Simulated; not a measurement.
# ThSiS (I4/mmm): the equilibrium volume

Aim: the volume at which the pressure of ThSiS (I4/mmm) vanishes.

Method: DFT PBEsol, scalar-relativistic, plane waves, PAW.

## Step 1: Starting point

Symmetry: I4/mmm, No. 139, tetragonal system. Conventional cell: a = 4.029 Å, b = 4.029 Å, c = 17.713 Å, α = 90.00°, β = 90.00°, γ = 90.00°. S (site symmetry 4mm) is surrounded by 5 Th at 2.99 to 3.10 Å. Si (site symmetry mmm) is surrounded by 4 Si at 2.85 Å and 4 Th at 3.15 Å. Around Th (site symmetry 4mm) lie 5 S at 2.99 to 3.10 Å and 4 Si at 3.15 Å.

Structure file:

```
CELL_PARAMETERS angstrom
-2.01453 2.01453 8.85639
2.01453 -2.01453 8.85639
2.01453 2.01453 -8.85639
ATOMIC_POSITIONS crystal
S 0.68814 0.68814 0.00000
S 0.31186 0.31186 0.00000
Si 0.00000 0.50000 0.50000
Si 0.50000 0.00000 0.50000
Th 0.86302 0.86302 0.00000
Th 0.13698 0.13698 0.00000
```

## Step 2: At the starting volume (PBEsol, 6×6×6 mesh)

Contents of input.yaml:

```yaml
crystal:
  lattice:
    - [-2.0145323579, 2.0145323579, 8.8563868212]
    - [2.0145323579, -2.0145323579, 8.8563868212]
    - [2.0145323579, 2.0145323579, -8.8563868212]
  atoms:
    - { symbol: S, position: [0.6881447, 0.6881447, 0.0] }
    - { symbol: S, position: [0.3118553, 0.3118553, 0.0] }
    - { symbol: Si, position: [0.0, 0.5, 0.5] }
    - { symbol: Si, position: [0.5, 0.0, 0.5] }
    - { symbol: Th, position: [0.86301877, 0.86301877, 0.0] }
    - { symbol: Th, position: [0.13698123, 0.13698123, 0.0] }
basis:
  ecutwfc: 420
  ecutrho_ratio: 4
kpoints:
  mp_grid: { grid: [6, 6, 6] }
hamiltonian:
  xc: pbesol
scf:
  occupations: { method: gaussian, width: 0.05 }
output:
  forces: true
  stress: true
  eigenvalues: true
```

On the command line:

```
$ dft run input.yaml --threads 8 --pin off --max-ram 12288MiB --backend cpu --events-out ev --progress --plain --runs-dir out
```

Standard output, cut to the lines that bear on the results:

```text
Warning: RAYON_NUM_THREADS=8 ignored (pool sized by the plan → 8); use --threads N
[...]
Pseudopotentials: kind: paw
Pseudopotential: S, paw, valence charge 6, recommended cutoff 420 eV (normal), S.paw
Pseudopotential: Si, paw, valence charge 4, recommended cutoff 420 eV (normal), Si.paw
Pseudopotential: Th, paw, valence charge 12, recommended cutoff 420 eV (normal), Th.paw
Functional definition: PBEsol
[...]
Crystal: 6 atoms, lattice volume = 143.769 Å³
Basis set: ecut = 420 eV, 2841 PW (Γ), FFT grids on a1+a3, a2+a3, a3, exchange–correlation on 54×54×128 points (8 copies of the dense FFT grid, shifted against one another)
Bands: 28, of which v1, the nominal top of the filled ones, is band 22 counted from 1 (21 counted from 0)
[...]
Free energy (F): -29132.850879 eV
[...]
E sigma→0 (E₀):  -29132.849859 eV
Entropy (-TS):   -0.002038 eV (-0.340 meV/atom)
Fermi energy:    10.515727 eV
[...]
--- Forces (eV/Å), atoms counted from 1 ---
  atom   1  S      0.00000000     0.00000000    -0.12902220
  atom   2  S     -0.00000000     0.00000000     0.12902220
  atom   3  Si     0.00000000     0.00000000     0.00000000
  atom   4  Si    -0.00000000     0.00000000     0.00000000
  atom   5  Th     0.00000000     0.00000000     0.07426557
  atom   6  Th     0.00000000    -0.00000000    -0.07426557
[...]
--- Stress (GPa, compression-positive) ---
      -11.105769       0.000000       0.000000
        0.000000     -11.105769       0.000000
        0.000000       0.000000     -10.850429
  P = ⅓ Tr σ = -11.0207 GPa (-110.207 kbar)
--- Band table (eV; the first three rows and the last of 30) ---
[... band rows left out ...]
[...]
```

Wall time 1.4 s (8 threads of Intel Xeon 6975P-C (Granite Rapids), shared host); peak memory 0.67 GiB.

Read off: volume 23.961 Å³/atom, pressure -11.02 GPa, a metal on this mesh.

## Step 3: Shape and atoms relaxed at this volume (PBEsol, 6×6×6 mesh)

input.yaml: that of step 2 with these lines changed.

```diff
@@ -25 +25,5 @@
   eigenvalues: true
+relax:
+  f_tol: 0.04
+  max_steps: 40
+  cell: { stress_tol: 0.4, fix: [volume] }
```

On the command line:

```
$ dft run input.yaml --threads 8 --pin off --max-ram 12288MiB --backend cpu --events-out ev --progress --plain --runs-dir out
```

Standard output:

```text
Warning: RAYON_NUM_THREADS=8 ignored (pool sized by the plan → 8); use --threads N
basis.fft_grid_basis auto: the FFT boxes are laid along the combinations [[1, 0, 1], [0, 1, 1], [0, 0, 1]] of the cell's own vectors, 4.029, 4.029 and 9.303 Å long. The dense box has 27×27×64 points. Along the cell's own vectors, as sized, it would have 64×64×64, 5.62 times as many. Of the 16 symmetry operations that the crystal satisfies within crystal.symmetry.tolerance (time reversal apart; of a slab, those that keep its plane) the dense box along the cell's own vectors carries 16, and the one as laid loses 12 of those. basis.fft_grid_basis: typed keeps the cell's own vectors: state it where this run's energies or levels are differenced outside the engine with another run's, or held beside a run that keeps those vectors.
Engine: dft, x86_64-unknown-linux-gnu
Pseudopotentials: kind: paw
Pseudopotential: S, paw, valence charge 6, recommended cutoff 420 eV (normal), S.paw
Pseudopotential: Si, paw, valence charge 4, recommended cutoff 420 eV (normal), Si.paw
Pseudopotential: Th, paw, valence charge 12, recommended cutoff 420 eV (normal), Th.paw
Functional definition: PBEsol
  exchange = pbesol_x
  correlation = pbesol_c
Crystal: 6 atoms, lattice volume = 143.769 Å³
Basis set: ecut = 420 eV, 2841 PW (Γ), FFT grids on a1+a3, a2+a3, a3, exchange–correlation on 54×54×128 points (8 copies of the dense FFT grid, shifted against one another)
Bands: 28, of which v1, the nominal top of the filled ones, is band 22 counted from 1 (21 counted from 0)
Symmetry: 16 space group operations
Space group: I4/mmm (ITA 139), of the structure as read, at distance tolerance 5.2e-5 Å
k-points: 30 of 216
Non-local potential: S, projectors of the file, l = 0: 2, l = 1: 2, l = 2: 2
Non-local potential: Si, projectors of the file, l = 0: 2, l = 1: 2, l = 2: 2
Non-local potential: Th, projectors of the file, l = 0: 3, l = 1: 2, l = 2: 2, l = 3: 3
PAW form: soft (Blöchl's): semilocal exchange-correlation on the pseudo side does not see the compensation charge
PAW frozen core: S, regenerated for the run's functional, and the local potential with it (the file was generated under x = pbe(κ = 0.804, μ = 0.2195149727645171), c = pbe(β = 0.06672455060314922))
PAW frozen core: Si, regenerated for the run's functional, and the local potential with it (the file was generated under x = pbe(κ = 0.804, μ = 0.2195149727645171), c = pbe(β = 0.06672455060314922))
PAW frozen core: Th, regenerated for the run's functional, and the local potential with it (the file was generated under x = pbe(κ = 0.804, μ = 0.2195149727645171), c = pbe(β = 0.06672455060314922))
PAW one-centre angular grid: S, 110 points (default); XC on 64 Gauss nodes
PAW one-centre angular grid: Si, 110 points (default); XC on 64 Gauss nodes
PAW one-centre angular grid: Th, 590 points (default); XC on 64 Gauss nodes
Initial density: superposition of atomic densities (neutral atoms: chi_scale 0, normalization atom), corrected by the library's trained network
Initial wavefunctions: pseudopotential atomic-orbital guess
Functional: x = pbesol(κ = 0.804, μ = 0.12345679012345678), c = pbesol(β = 0.046)
SCF iter   1: F=—  HF=-29132.864781 eV  |F-HF|=—  |Δ(HF+E_count)|=         —  Δρ=7.24e-3  dr2=9.81e-2  ethr=1.77e-3  ⟨swp⟩=6.6  Hψ=4148  notcnv=0
preconditioner: auto → Kerker (q_TF=auto, 2.240 Å⁻¹)  [metal: Δε(μ)=0.030 eV  Ē_g=10.029 eV  σ=0.050 eV  W_gap=0.31  n_scr=26 (ndim 8)  ℏωp=19.6 eV  f_vac=0.000  D(μ)=1.62/eV (n_scr^D=4)]
SCF iter   2: F=—  HF=-29132.852389 eV  |F-HF|=—  |Δ(HF+E_count)|=   1.24e-2  Δρ=3.63e-3  dr2=2.48e-2  ethr=2.23e-4  ⟨swp⟩=2.7  Hψ=1510  notcnv=0  defer=29
SCF iter   3: F=—  HF=-29132.851268 eV  |F-HF|=—  |Δ(HF+E_count)|=   1.12e-3  Δρ=8.37e-4  dr2=2.54e-3  ethr=5.63e-5  ⟨swp⟩=2.0  Hψ=1189  notcnv=0  defer=29
SCF iter   4: F=—  HF=-29132.850986 eV  |F-HF|=—  |Δ(HF+E_count)|=   2.82e-4  Δρ=2.10e-4  dr2=2.78e-4  ethr=5.77e-6  ⟨swp⟩=2.6  Hψ=1199  notcnv=0  defer=29
SCF iter   5: F=—  HF=-29132.850949 eV  |F-HF|=—  |Δ(HF+E_count)|=   3.73e-5  Δρ=6.52e-5  dr2=1.65e-5  ethr=6.31e-7  ⟨swp⟩=2.9  Hψ=1181  notcnv=0  defer=29
SCF iter   6: F=—  HF=-29132.850879 eV  |F-HF|=—  |Δ(HF+E_count)|=   7.02e-5  Δρ=1.40e-5  dr2=8.21e-7  ethr=3.76e-8  ⟨swp⟩=2.7  Hψ=1305  notcnv=0  defer=34
SCF iter   7: F=-29132.850879 eV  HF=-29132.850879 eV  |F-HF|=3.89e-9  |Δ(HF+E_count)|=   3.52e-8  Δρ=3.21e-6  dr2=2.76e-8  ethr=2.27e-10  ⟨swp⟩=13.7  Hψ=4550  notcnv=0
SCF 1 converged in 7 iterations: F = -29132.850879 eV  dr2 = 2.76e-8
relax step   1: F+E_penalty+E_count = -29132.85087858 eV  Δ(F+E_penalty+E_count) = +0.000e0 eV  max|allowed force component| = 1.290e-1 eV/Å  Δτ_max = 0.0000 Å  P = -11.021 GPa  Ω = 143.769 Å³  fix = [volume]  reactions: volume -11.021 GPa  (7 SCF iters, dr2 threshold 1.00e-7 eV, accepted)
[... 10 lines left out ...]
relax step   2: F+E_penalty+E_count = -29132.85526419 eV  Δ(F+E_penalty+E_count) = -4.386e-3 eV  max|allowed force component| = 2.938e-2 eV/Å  Δτ_max = 0.0439 Å  P = -10.821 GPa  Ω = 143.769 Å³  energy of the carried Pulay correction = +4.922e-18 eV  fix = [volume]  reactions: volume -10.821 GPa  (5 SCF iters, dr2 threshold 6.00e-7 eV, accepted)
[... 8 lines left out ...]
relax step   3: F+E_penalty+E_count = -29132.85853946 eV  Δ(F+E_penalty+E_count) = -3.275e-3 eV  max|allowed force component| = 6.889e-3 eV/Å  Δτ_max = 0.0043 Å  P = -10.795 GPa  Ω = 143.769 Å³  energy of the carried Pulay correction = +4.922e-18 eV  fix = [volume]  reactions: volume -10.795 GPa  (5 SCF iters, dr2 threshold 6.00e-7 eV, accepted)
[... 8 lines left out ...]
relax step   4: F+E_penalty+E_count = -29132.85854094 eV  Δ(F+E_penalty+E_count) = -1.479e-6 eV  max|allowed force component| = 6.904e-3 eV/Å  Δτ_max = 0.0000 Å  P = -10.795 GPa  Ω = 143.769 Å³  fix = [volume]  reactions: volume -10.795 GPa  stress off target by 1.32e-1 GPa on what of the cell is left free  SCF on the basis re-selected at this cell (its energy is not comparable with the rows above)  (4 SCF iters)
basis re-selected at this cell: Δ(F+E_penalty+E_count) = -1.479e-6 eV, ΔP = +0.000 GPa vs the last step (what re-selecting the basis moved, of the pressure what is left beyond the Pulay correction that the steps carried, after the strain that the cell walked since its last selection, with what the two solves' SCF thresholds leave and, on support functions, any second-order correction that the steps lacked; it is no measure of the basis error at this ecutwfc). This SCF's stress stands 1.32e-1 GPa from its target on what of the cell is left free (relax.cell.stress_tol is 4.00e-1 GPa) and its largest allowed force component is 6.90e-3 eV/Å (relax.f_tol is 4.00e-2 eV/Å): within both
SCF converged after 4 iterations
Free energy (F): -29132.858541 eV
Harris-Foulkes:  -29132.858541 eV  (|F-HF|=3.27e-11)
Internal energy: -29132.856540 eV  (E = F + TS)
E sigma→0 (E₀):  -29132.857540 eV
Entropy (-TS):   -0.002001 eV (-0.334 meV/atom)
Fermi energy:    10.490092 eV
--- Per-component energies (eV) ---
  E_band       = -41.857363
  E_kinetic    = 733.923016
  E_local      = -1066.828847  (includes V_loc(G=0)·N_el)
  E_nonlocal   = 425.538691
  E_hartree    = 297.632944
  E_xc         = -1071.390622
  E_vxc        = -621.106396  (∫ρ·V_xc dr)
  E_paw        = -25912.377254  (= ΣΔE_a)
  E_vpaw       = -108.649916  (= ΣTr[D̂ρ^β])
  E_aug_tail   = 0.000015  (compensation charges beyond the density's cutoff)
  E_ewald      = -2539.816160
  E_core_change = 0.461677  (= ΣΔE_core)
  E_smearing   = -0.002001  (= −TS)
  E_closure    = 0.000000  (closes the sum)
  Σ components = -29132.858541   (vs F -29132.858541, Δ=0.00e0)
--- Forces (eV/Å), atoms counted from 1 ---
  atom   1  S     -0.00000000     0.00000000    -0.00690419
  atom   2  S     -0.00000000     0.00000000     0.00690419
  atom   3  Si     0.00000000     0.00000000    -0.00000000
  atom   4  Si    -0.00000000     0.00000000     0.00000000
  atom   5  Th     0.00000000     0.00000000     0.00158380
  atom   6  Th     0.00000000     0.00000000    -0.00158380
  max |Σ_I F_I| component: 1.82e-17 eV/Å
--- Stress (GPa, compression-positive) ---
      -10.861451      -0.000000      -0.000000
       -0.000000     -10.861451      -0.000000
       -0.000000      -0.000000     -10.662957
  P = ⅓ Tr σ = -10.7953 GPa (-107.953 kbar)
--- Band table (eV; the first three rows and the last of 30) ---
  k-point 0: bands = ["-29.2885", "-29.2854", "-7.4875", "-7.1859", "-6.9833", "-6.9833", "-6.9700", "-6.9700", "-2.6538", "-2.2172", "1.5459", "5.9952", "6.5710", "7.1567", "7.2684", "7.2684", "8.0933", "8.0933", "8.7978", "8.7978", "8.8494", "10.1181", "10.6482", "11.2829", "11.5281", "12.1605", "12.1605", "12.2895"]
[... 3 lines left out ...]
--- Relaxed structure (3 steps of the walk, 3 accepted, 1 SCFs on fresh bases) ---
  F+E_penalty+E_count = -29132.85854094 eV   max|allowed force component| = 6.904e-3 eV/Å   (the final SCF, on the basis selected at the relaxed cell)
  cell:  # Å, volume = 143.7689 Å³
    - [-2.0096388070776685, 2.0096388070776685, 8.899570646249101]
    - [2.0096388070776685, -2.0096388070776685, 8.899570646249101]
    - [2.0096388070776685, 2.0096388070776685, -8.899570646249101]
  atoms:
    - { symbol: S, position: [0.6859113118566285, 0.6859113118566285, 1.1762153146029084e-36] }
    - { symbol: S, position: [0.31408868814337165, 0.31408868814337165, 1.5172734568463763e-35] }
    - { symbol: Si, position: [1.2242037236790557e-20, 0.5, 0.5] }
    - { symbol: Si, position: [0.5, 1.2242037236790452e-20, 0.5] }
    - { symbol: Th, position: [0.8642899778715996, 0.8642899778715996, -5.81233678798817e-35] }
    - { symbol: Th, position: [0.13571002212840041, 0.13571002212840041, -1.515440457697943e-35] }
```

It took 4.2 s on 8 threads of Intel Xeon 6975P-C (Granite Rapids), shared host; peak memory 0.71 GiB.

How the relaxation went:

| step | energy from step 1 (meV/atom) | largest force component (eV/Å) | pressure (GPa) | volume (Å³/atom) |
| --- | --- | --- | --- | --- |
| 1 | 0.0 | 0.129 | -11.02 | 23.961 |
| 2 | -0.7 | 0.029 | -10.82 | 23.961 |
| 3 | -1.3 | 0.007 | -10.80 | 23.961 |
| 4 | -1.3 | 0.007 | -10.80 | 23.961 |

Step 1 is the start. Step 4 repeats the geometry before it on a plane-wave basis chosen anew for the final cell, which leaves the energy as it was. The run keeps the 16 symmetry operations that it found, so it can't reach a distortion that breaks them.

Read off: volume 23.961 Å³/atom, pressure -10.80 GPa, a metal on this mesh.

[end of part 1 of 3]
